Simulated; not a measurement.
# TiNbC2: convergence with scf exx energy threshold

Input of the first run (scf exx energy threshold 0.01); the others differ in this setting and in those tied to it:

Contents of input.yaml:

```yaml
crystal:
  lattice:
    - [1.5652178648, 0.9036789556, 5.0966946444]
    - [-1.5652178648, 0.9036789556, 5.0966946444]
    - [0.0, -1.8073579112, 5.0966946444]
  atoms:
    - { symbol: Nb, position: [0.0, 0.0, 0.0] }
    - { symbol: Ti, position: [0.5, 0.5, 0.5] }
    - { symbol: C, position: [0.2475688, 0.2475688, 0.2475688] }
    - { symbol: C, position: [0.7524312, 0.7524312, 0.7524312] }
hamiltonian:
  xc: hse06
  pseudopotentials: { kind: paw }
kpoints:
  mp_grid: { grid: [5, 5, 5] }
scf:
  occupations: { method: gaussian, width: 0.05 }
  exx: { energy_threshold: 0.01 }
output:
  forces: true
  stress: true
  eigenvalues: true
```

Potentials or basis: built-in PAW.

Run with:

```sh
$ dft run input.yaml --threads 2 --pin off --max-ram 5632MiB --backend cpu --events-out ev --progress --plain --runs-dir out
```

The cell comes from a database or a generator and needn't be the stable form of this composition.

Hardware: 2 threads of Arm Neoverse V2 (shared host).

```csv
scf exx energy threshold,"energy less the tightest run, at zero smearing (meV/atom)",SCF cycles,CPU time (s),peak memory (GiB)
0.01,0.00,19,49,1.4
0.001,0.00,19,50,1.4
0.0001,0.00,19,49,1.4
1e-05,0.00,19,49,1.4
1e-06,0.00,20,50,1.4
1e-07,0.00,25,56,1.4
```

Against the tightest run, the energy stays within 1 meV/atom from 0.01 on. The tightest run that finished is the yardstick and may itself not be fully converged.

Caveat, for the tightest run too: the k mesh is coarse (spacing up to 0.47 Å⁻¹), so the values aren't converged, least of all with exact exchange.
